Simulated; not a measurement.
# HBr (singlet): correlated methods under varied settings at distance Br1–H2 = 1.421 Å

What do other methods and options give for HBr (singlet) at this geometry, and how long do they take?

Program: an electronic-structure code, Gaussian basis. Level of theory: the settings change from run to run. These are calculated values, not measurements.

11 further runs of the same task are left out: 9 that didn't finish, 2 set aside as unsound or not needed.

## (1) The geometry

The geometry derives from a PBE0/def2-TZVP stationary point (not a proven minimum). One bond is set to the value named and the two fragments are kept rigid. No spin-orbit coupling is included. The filled d shell of Br may be among the frozen orbitals whatever the setting's name suggests; the logs give the count.

2 atoms, charge 0, spin multiplicity 1.

Atoms are counted from 1 here; the program's logs count them from 0.

Bond lengths: Br1–H2 1.421 Å.

As a file:

```mol
BrH
  3D, bonds by distance, orders not assigned

  2  1  0  0  0  0  0  0  0  0999 V2000
    0.0000    0.0000    0.0000 Br  0  0
    0.0000    0.0000    1.4206 H   0  0
  1  2  8  0
M  END
```

## (2) HF/cc-pVTZ

File in.yaml:

```yaml
crystal:
  periodic: [false, false, false]
  atoms:
    - {symbol: Br, position_ang: [0.000000, 0.000000, 0.000000]}
    - {symbol: H, position_ang: [0.000000, 0.000000, 1.420600]}
basis:
  gaussian: {orbitals: cc-pVTZ, fitting: {mean_field: def2-universal-jkfit}}
magnetization: {spin_polarized: false}
hamiltonian: {xc: hf}
accuracy: high
output: {orbitals: {seedname: orbitals}}
```

On the command line:

```console
> dft run in.yaml --threads 1 --pin off --events-out ev --progress --plain --max-ram 2393MiB
```

Output:

```text
Functional definition: HF
  name "HF"
  cite "Fock, Z. Phys. 61, 126 (1930) doi:10.1007/BF01340294"
  parent pbe
  exchange = exact_x
  correlation = 0
284 factors; integrals over basis functions are off by at most 1.1e0 eV
mean field evaluation 1: about -70015.8385 eV, gradient 9.3e0 eV
mean field evaluation 2: about -70016.1664 eV, gradient 3.8e0 eV
mean field evaluation 4: about -70016.2102 eV, gradient 3.0e-1 eV
mean field evaluation 8: about -70016.2108 eV, gradient 1.8e-8 eV
mean field -70016.21077469 eV, -2573.0482872778 hartree, gradient 1.8e-8 eV, S^2 0.000000; 0 other end points of the search recorded, 0 dependent functions left out
reference -70016.21077469 eV, -2573.0482872778 hartree; 18, 18 occupied and 39, 39 virtual orbitals, 284 factors
Total energy: -70016.21077469 eV, -2573.0482872778 hartree
```

It took 0.21 s on 1 thread of Arm Neoverse V1, shared host.

## (3) NEVPT2(8,5)/6-31G

File in.yaml:

```yaml
crystal:
  periodic: [false, false, false]
  atoms:
    - {symbol: Br, position_ang: [0.000000, 0.000000, 0.000000]}
    - {symbol: H, position_ang: [0.000000, 0.000000, 1.420600]}
basis:
  gaussian: {orbitals: 6-31G}
correlation: {method: sc_nevpt2, electrons: valence, active_space: {window: {electrons: 8, orbitals: 5}, states: [{multiplicity: 1, weights: [1, 0.5, 1, 1]}, {multiplicity: 3, weights: [1]}], root: 2}}
output: {forces: true}
```

Same command.

Output, shortened:

```text
Functional definition: HF
  name "HF"
  cite "Fock, Z. Phys. 61, 126 (1930) doi:10.1007/BF01340294"
  parent pbe
[...]
456 factors; integrals over basis functions are off by at most 4.1e-8 eV
[...]
mean field -70004.65915147 eV, -2572.6237729544 hartree, gradient 1.3e-6 eV, S^2 0.000000; 0 other end points of the search recorded, 0 dependent functions left out
reference -70004.65915147 eV, -2572.6237729544 hartree; 18, 18 occupied and 13, 13 virtual orbitals, 456 factors
state -70004.93065025 eV, -2572.6337503504 hartree
state -69997.74271174 eV, -2572.3695984823 hartree
state -69997.74129250 eV, -2572.3695463261 hartree
state -69990.79464375 eV, -2572.1142616934 hartree
state -70004.93065025 eV, -2572.6337503504 hartree; corrected -70009.54995074 eV, -2572.8035065123 hartree
state -69997.74271174 eV, -2572.3695984823 hartree; corrected -70002.23696721 eV, -2572.5347593247 hartree
state -69997.74129250 eV, -2572.3695463261 hartree; corrected -70002.23541108 eV, -2572.5347021377 hartree
state -69990.79464375 eV, -2572.1142616934 hartree; corrected -69995.63309730 eV, -2572.2920715817 hartree
state -69998.35259251 eV, -2572.3920111873 hartree
state -69998.35259251 eV, -2572.3920111873 hartree; corrected -70002.82879906 eV, -2572.5565087438 hartree
an earlier search ended where averaged states of different weights were degenerate, so these states were given the mean of their weights and the orbitals were optimised with it; in the result, neighbours among these states lie up to 1.4e-3 eV apart
[...]
Total energy: -70002.23541108 eV, -2572.5347021377 hartree
Atom 0 at     0.000000     0.000000     0.000000 Å, force     0.000000    -0.000000   -10.908269 eV/Å
Atom 1 at     0.000000     0.000000     1.420600 Å, force    -0.000000     0.000000    10.908269 eV/Å
Dipole moment:    -0.000000    -0.000000    -0.122291 e Å
```

Wall time 1.9 s (1 thread of Arm Neoverse V1, shared host).

From the report: 11 determinants; active occupations (of the averaged states) 2.00, 1.83, 1.77, 1.61, 0.79.

## (4) CCSD(T)/cc-pVTZ

File in.yaml:

```yaml
crystal:
  periodic: [false, false, false]
  atoms:
    - {symbol: Br, position_ang: [0.000000, 0.000000, 0.000000]}
    - {symbol: H, position_ang: [0.000000, 0.000000, 1.420600]}
basis:
  gaussian: {orbitals: cc-pVTZ}
magnetization: {spin_polarized: false}
hamiltonian: {xc: {name: PBE0}}
correlation: {method: ccsd_t, electrons: outside_noble_gas}
accuracy: high
```

Same command.

Output, shortened:

```text
Functional definition: PBE0
  name "PBE0"
  cite "Adamo & Barone, J. Chem. Phys. 110, 6158 (1999) doi:10.1063/1.478522"
  cite "Perdew, Burke & Ernzerhof, Phys. Rev. Lett. 77, 3865 (1996) doi:10.1103/PhysRevLett.77.3865"
  parent pbe
[...]
735 factors; integrals over basis functions are off by at most 4.3e-9 eV
[...]
mean field -70055.85309949 eV, -2574.5051158434 hartree, gradient 4.6e-9 eV, S^2 0.000000; 0 other end points of the search recorded, 0 dependent functions left out
14 core orbitals not correlated: weight in the atoms' cores, before any rotation towards them, 1.000 or more for the frozen orbitals, at most 0.000 for the correlated occupied ones
reference -70016.02504242 eV, -2573.0414617425 hartree; 4, 4 occupied and 39, 39 virtual orbitals, 735 factors
second order -4.77688999 eV of doubles, -0.05749824 eV of singles
cycle   1  -5.17884295 eV  change   -3.5e-1 eV  update   3.8e-2
[...]
cycle  17  -5.29972538 eV  change   3.7e-11 eV  update  7.7e-10
perturbative correction -0.17739142 eV, -0.0065190143 hartree
Total energy: -70021.50215922 eV, -2573.2427420724 hartree
```

Wall time 3.6 s (1 thread of Arm Neoverse V1, shared host).

From the report: correlation -5.4771 eV; T1 0.006; largest double amplitude 0.05. The orbitals are Kohn-Sham ones, so correlation energy and T1 don't compare with those on Hartree-Fock orbitals.

## (5) BCCD(T) on RHF/cc-pVTZ

File in.yaml:

```yaml
crystal:
  periodic: [false, false, false]
  atoms:
    - {symbol: Br, position_ang: [0.000000, 0.000000, 0.000000]}
    - {symbol: H, position_ang: [0.000000, 0.000000, 1.420600]}
basis:
  gaussian: {orbitals: cc-pVTZ, fitting: {mean_field: def2-universal-jkfit}}
magnetization: {spin_polarized: false}
correlation: {method: bccd_t, electrons: valence}
scf: {lower_state_search: off}
output: {forces: true}
```

The command is unchanged.

Output, shortened:

```text
Functional definition: HF
  name "HF"
  cite "Fock, Z. Phys. 61, 126 (1930) doi:10.1007/BF01340294"
  parent pbe
[...]
284 factors; integrals over basis functions are off by at most 1.1e0 eV
[...]
mean field -70016.21077498 eV, -2573.0482872883 hartree, gradient 6.4e-7 eV, S^2 0.000000; 0 other end points of the search recorded, 0 dependent functions left out
9 core orbitals not correlated: weight in the atoms' cores, before any rotation towards them, 1.000 or more for the frozen orbitals, at most 0.000 for the correlated occupied ones
reference -70016.21077498 eV, -2573.0482872883 hartree; 9, 9 occupied and 39, 39 virtual orbitals, 284 factors
second order -6.46101694 eV of doubles, -0.00000000 eV of singles
cycle   1  -6.68632605 eV  change   -2.3e-1 eV  update   4.3e-2
[...]
cycle   8  -6.84350038 eV  change    2.0e-7 eV  update   4.3e-6
perturbative correction -0.23450322 eV, -0.0086178344 hartree
[...]
Total energy: -70023.28877859 eV, -2573.3083991232 hartree
Atom 0 at     0.000000     0.000000     0.000000 Å, force    -0.000000     0.000000     0.202134 eV/Å
Atom 1 at     0.000000     0.000000     1.420600 Å, force     0.000000    -0.000000    -0.202134 eV/Å
Dipole moment:     0.000000     0.000000     0.192661 e Å
Checks for a lower state left out: starts, cluster_reference, orbital_swaps, neighbouring_geometries, increment
```

It took 3.1 s on 1 thread of Arm Neoverse V1, shared host.

From the report: correlation -7.0780 eV; largest double amplitude 0.05.

## (6) BCCD(T) on RHF/def2-TZVP

File in.yaml:

```yaml
crystal:
  periodic: [false, false, false]
  atoms:
    - {symbol: Br, position_ang: [0.000000, 0.000000, 0.000000]}
    - {symbol: H, position_ang: [0.000000, 0.000000, 1.420600]}
basis:
  gaussian: {orbitals: def2-TZVP, point_charges: [{charge: -0.50, position_ang: [4.487, 0.466, 0.010]}]}
magnetization: {spin_polarized: false}
correlation: {method: bccd_t, electrons: valence}
scf: {omitted_lower_state_checks: [cluster_reference]}
output: {forces: true}
```

The command is unchanged.

Output, shortened:

```text
Functional definition: HF
  name "HF"
  cite "Fock, Z. Phys. 61, 126 (1930) doi:10.1007/BF01340294"
  parent pbe
[...]
374 factors; integrals over basis functions are off by at most 1.4e-3 eV
[...]
mean field -70014.89435952 eV, -2572.9999099124 hartree, gradient 1.7e-6 eV, S^2 0.000000; 0 other end points of the search recorded, 0 dependent functions left out
9 core orbitals not correlated: weight in the atoms' cores, before any rotation towards them, 1.000 or more for the frozen orbitals, at most 0.000 for the correlated occupied ones
reference -70014.89435952 eV, -2572.9999099124 hartree; 9, 9 occupied and 36, 36 virtual orbitals, 374 factors
second order -7.72832136 eV of doubles, -0.00000000 eV of singles
cycle   1  -7.82751646 eV  change   -9.9e-2 eV  update   4.5e-2
[...]
cycle   8  -8.00690982 eV  change   -1.2e-7 eV  update   5.4e-6
perturbative correction -0.24441943 eV, -0.0089822485 hartree
[...]
Total energy: -70023.14568877 eV, -2573.3031406694 hartree
Atom 0 at     0.000000     0.000000     0.000000 Å, force    -0.050416    -0.005236     0.013719 eV/Å
Atom 1 at     0.000000     0.000000     1.420600 Å, force     0.038689     0.004018    -0.025992 eV/Å
Dipole moment:     0.057144     0.005935     0.194563 e Å
Checks for a lower state left out: cluster_reference
```

It took 3 s on 1 thread of Arm Neoverse V1, shared host.

From the report: correlation -8.2513 eV; largest double amplitude 0.05.

## (7) CCSD on UHF/x2c-TZVPPall

File in.yaml:

```yaml
crystal:
  periodic: [false, false, false]
  atoms:
    - {symbol: Br, position_ang: [0.000000, 0.000000, 0.000000]}
    - {symbol: H, position_ang: [0.000000, 0.000000, 1.420600]}
basis:
  gaussian: {orbitals: x2c-TZVPPall}
magnetization: {spin_polarized: true, initial_magnetization: 0}
correlation: {method: ccsd, electrons: valence}
```

Same command.

Output, shortened:

```text
Functional definition: HF
  name "HF"
  cite "Fock, Z. Phys. 61, 126 (1930) doi:10.1007/BF01340294"
  parent pbe
[...]
396 factors; integrals over basis functions are off by at most 1.5e-3 eV
[...]
mean field -70886.60415008 eV, -2605.0346538493 hartree, gradient 1.5e-6 eV, S^2 0.000000; 0 other end points of the search recorded, 0 dependent functions left out
9 core orbitals not correlated: weight in the atoms' cores, before any rotation towards them, 1.000 or more for the frozen orbitals, at most 0.000 for the correlated occupied ones
reference -70886.60415008 eV, -2605.0346538493 hartree; 9, 9 occupied and 44, 44 virtual orbitals, 396 factors
second order -7.96311822 eV of doubles, -0.00000000 eV of singles
cycle   1  -8.02101261 eV  change   -5.8e-2 eV  update   4.5e-2
[...]
cycle   7  -8.21058171 eV  change   -6.3e-6 eV  update   1.3e-5
Total energy: -70894.81473179 eV, -2605.3363871618 hartree
Relativity: scalar
```

It took 1.5 s on 1 thread of Arm Neoverse V1, shared host.

From the report: ⟨S²⟩ of the determinant 0.000 (pure singlet: 0.00); correlation -8.2106 eV; T1 0.005; largest double amplitude 0.05.

## (8) CCSD on RHF/cc-pVTZ

File in.yaml:

```yaml
crystal:
  periodic: [false, false, false]
  atoms:
    - {symbol: Br, position_ang: [0.000000, 0.000000, 0.000000]}
    - {symbol: H, position_ang: [0.000000, 0.000000, 1.420600]}
basis:
  gaussian: {orbitals: cc-pVTZ}
magnetization: {spin_polarized: false}
correlation: {method: ccsd, electrons: valence}
```

The command is unchanged.

Output, shortened:

```text
Functional definition: HF
  name "HF"
  cite "Fock, Z. Phys. 61, 126 (1930) doi:10.1007/BF01340294"
  parent pbe
[...]
350 factors; integrals over basis functions are off by at most 1.3e-3 eV
[...]
mean field -70016.21178644 eV, -2573.0483244587 hartree, gradient 9.3e-7 eV, S^2 0.000000; 0 other end points of the search recorded, 0 dependent functions left out
9 core orbitals not correlated: weight in the atoms' cores, before any rotation towards them, 1.000 or more for the frozen orbitals, at most 0.000 for the correlated occupied ones
reference -70016.21178644 eV, -2573.0483244587 hartree; 9, 9 occupied and 39, 39 virtual orbitals, 350 factors
second order -6.46641208 eV of doubles, -0.00000000 eV of singles
cycle   1  -6.68478364 eV  change   -2.2e-1 eV  update   4.3e-2
[...]
cycle   7  -6.84884052 eV  change   -9.4e-6 eV  update   1.2e-5
Total energy: -70023.06062695 eV, -2573.3000147054 hartree
```

Run time: 0.66 s. Hardware: 1 thread of Arm Neoverse V1, shared host.

From the report: correlation -6.8488 eV; T1 0.005; largest double amplitude 0.05.

## (9) CCSDT(Q) on RHF/cc-pVDZ

File in.yaml:

```yaml
crystal:
  periodic: [false, false, false]
  atoms:
    - {symbol: Br, position_ang: [0.000000, 0.000000, 0.000000]}
    - {symbol: H, position_ang: [0.000000, 0.000000, 1.420600]}
basis:
  gaussian: {orbitals: cc-pVDZ}
magnetization: {spin_polarized: false}
correlation: {method: ccsdt_q, electrons: outside_noble_gas, diis_vectors: 4}
accuracy: high
scf: {lower_state_search: off}
output: {forces: true}
```

Launched as before.

Output, shortened:

```text
Functional definition: HF
  name "HF"
  cite "Fock, Z. Phys. 61, 126 (1930) doi:10.1007/BF01340294"
  parent pbe
[...]
560 factors; integrals over basis functions are off by at most 4.6e-9 eV
[...]
mean field -70014.08607871 eV, -2572.9702061404 hartree, gradient 1.8e-8 eV, S^2 0.000000; 0 other end points of the search recorded, 0 dependent functions left out
14 core orbitals not correlated: weight in the atoms' cores, before any rotation towards them, 1.000 or more for the frozen orbitals, at most 0.000 for the correlated occupied ones
reference -70014.08607871 eV, -2572.9702061404 hartree; 4, 4 occupied and 14, 14 virtual orbitals, 560 factors
second order -3.41627401 eV of doubles, -0.00000000 eV of singles
cycle   1  -3.74373420 eV  change   -3.3e-1 eV  update   3.9e-2
[...]
cycle  18  -3.89680647 eV  change   4.7e-10 eV  update  8.3e-10
perturbative correction -0.00601399 eV, -0.0002210101 hartree
[...]
Total energy: -70017.98889916 eV, -2573.1136321467 hartree
Atom 0 at     0.000000     0.000000     0.000000 Å, force    -0.000000    -0.000000    -0.150138 eV/Å
Atom 1 at     0.000000     0.000000     1.420600 Å, force     0.000000     0.000000     0.150138 eV/Å
Dipole moment:    -0.000000    -0.000000     0.214543 e Å
Checks for a lower state left out: starts, cluster_reference, orbital_swaps, neighbouring_geometries, increment
```

Run time: 3 s. Hardware: 1 thread of Arm Neoverse V1, shared host.

From the report: correlation -3.9028 eV; T1 0.005; largest double amplitude 0.07.

## (10) CCSD/def2-TZVP

File in.yaml:

```yaml
crystal:
  periodic: [false, false, false]
  atoms:
    - {symbol: Br, position_ang: [0.000000, 0.000000, 0.000000]}
    - {symbol: H, position_ang: [0.000000, 0.000000, 1.420600]}
basis:
  gaussian: {orbitals: def2-TZVP}
magnetization: {spin_polarized: false}
hamiltonian: {xc: {name: B3LYP}}
correlation: {method: ccsd, electrons: valence, diis_vectors: 1}
accuracy: high
```

Same command.

Output, shortened:

```text
Functional definition: B3LYP
  name "B3LYP"
  cite "Stephens, Devlin, Chabalowski & Frisch, J. Phys. Chem. 98, 11623 (1994) doi:10.1021/j100096a001"
  cite "Becke, Phys. Rev. A 38, 3098 (1988) doi:10.1103/PhysRevA.38.3098"
  cite "Lee, Yang & Parr, Phys. Rev. B 37, 785 (1988) doi:10.1103/PhysRevB.37.785"
  cite "Vosko, Wilk & Nusair, Can. J. Phys. 58, 1200 (1980) doi:10.1139/p80-159"
[...]
654 factors; integrals over basis functions are off by at most 4.8e-9 eV
[...]
mean field -70063.57461881 eV, -2574.7888764447 hartree, gradient 5.3e-8 eV, S^2 0.000000; 0 other end points of the search recorded, 0 dependent functions left out
9 core orbitals not correlated: weight in the atoms' cores, before any rotation towards them, 1.000 or more for the frozen orbitals, at most 0.000 for the correlated occupied ones
reference -70014.62510837 eV, -2572.9900151151 hartree; 9, 9 occupied and 36, 36 virtual orbitals, 654 factors
second order -7.92974948 eV of doubles, -0.19547726 eV of singles
cycle   1  -8.02847300 eV  change    9.3e-2 eV  update   4.3e-2
[...]
cycle  20  -8.21762375 eV  change  -4.3e-10 eV  update  6.8e-10
Total energy: -70022.84273211 eV, -2573.2920072177 hartree
```

Run time: 3.1 s. Hardware: 1 thread of Arm Neoverse V1, shared host.

From the report: correlation -8.2176 eV; T1 0.006; largest double amplitude 0.05. The orbitals are Kohn-Sham ones, so correlation energy and T1 don't compare with those on Hartree-Fock orbitals.

## (11) The runs in one table

Where basis and cores are those of an earlier RCCSDT(Q)/cc-pVTZ run (-70021.6452 eV), and the state is the same kind, the miss against it is given.

| level | correlated | functions | energy (eV) | from RCCSDT(Q) (meV) | time |
| --- | --- | --- | --- | --- | --- |
| HF/cc-pVTZ |  | 57 | -70016.2108 | 5434.4 | 0.21 s |
| NEVPT2(8,5)/6-31G (excited root 2 of an average) | valence | 31 | -70002.2354 |  | 1.9 s |
| CCSD(T)/cc-pVTZ (on PBE0 orbitals) | outside noble gas | 57 | -70021.5022 | 143.0 | 3.6 s |
| BCCD(T) on RHF/cc-pVTZ | valence | 57 | -70023.2888 |  | 3.1 s |
| BCCD(T) on RHF/def2-TZVP (beside a point charge) | valence | 54 | -70023.1457 |  | 3 s |
| CCSD on UHF/x2c-TZVPPall | valence | 62 | -70894.8147 |  | 1.5 s |
| CCSD on RHF/cc-pVTZ | valence | 57 | -70023.0606 |  | 0.66 s |
| CCSDT(Q) on RHF/cc-pVDZ | outside noble gas | 32 | -70017.9889 |  | 3 s |
| CCSD/def2-TZVP (on B3LYP orbitals) | valence | 54 | -70022.8427 |  | 3.1 s |

## (12) Results

| quantity | value |
| --- | --- |
| runs | 9 |
| quickest | HF/cc-pVTZ, 0.21 s |
| slowest | CCSD(T)/cc-pVTZ (on PBE0 orbitals), 3.6 s |

What this shows: Total energies in different bases, with other cores or another treatment of relativity can't be set against each other. CCSD(T)/cc-pVTZ (on PBE0 orbitals) took 17 times as long as HF/cc-pVTZ; the jobs differ in more than the method. Hartree-Fock, CASSCF and CASCI lack dynamic correlation by design. Cores frozen from Kohn-Sham orbitals shift the total energy.
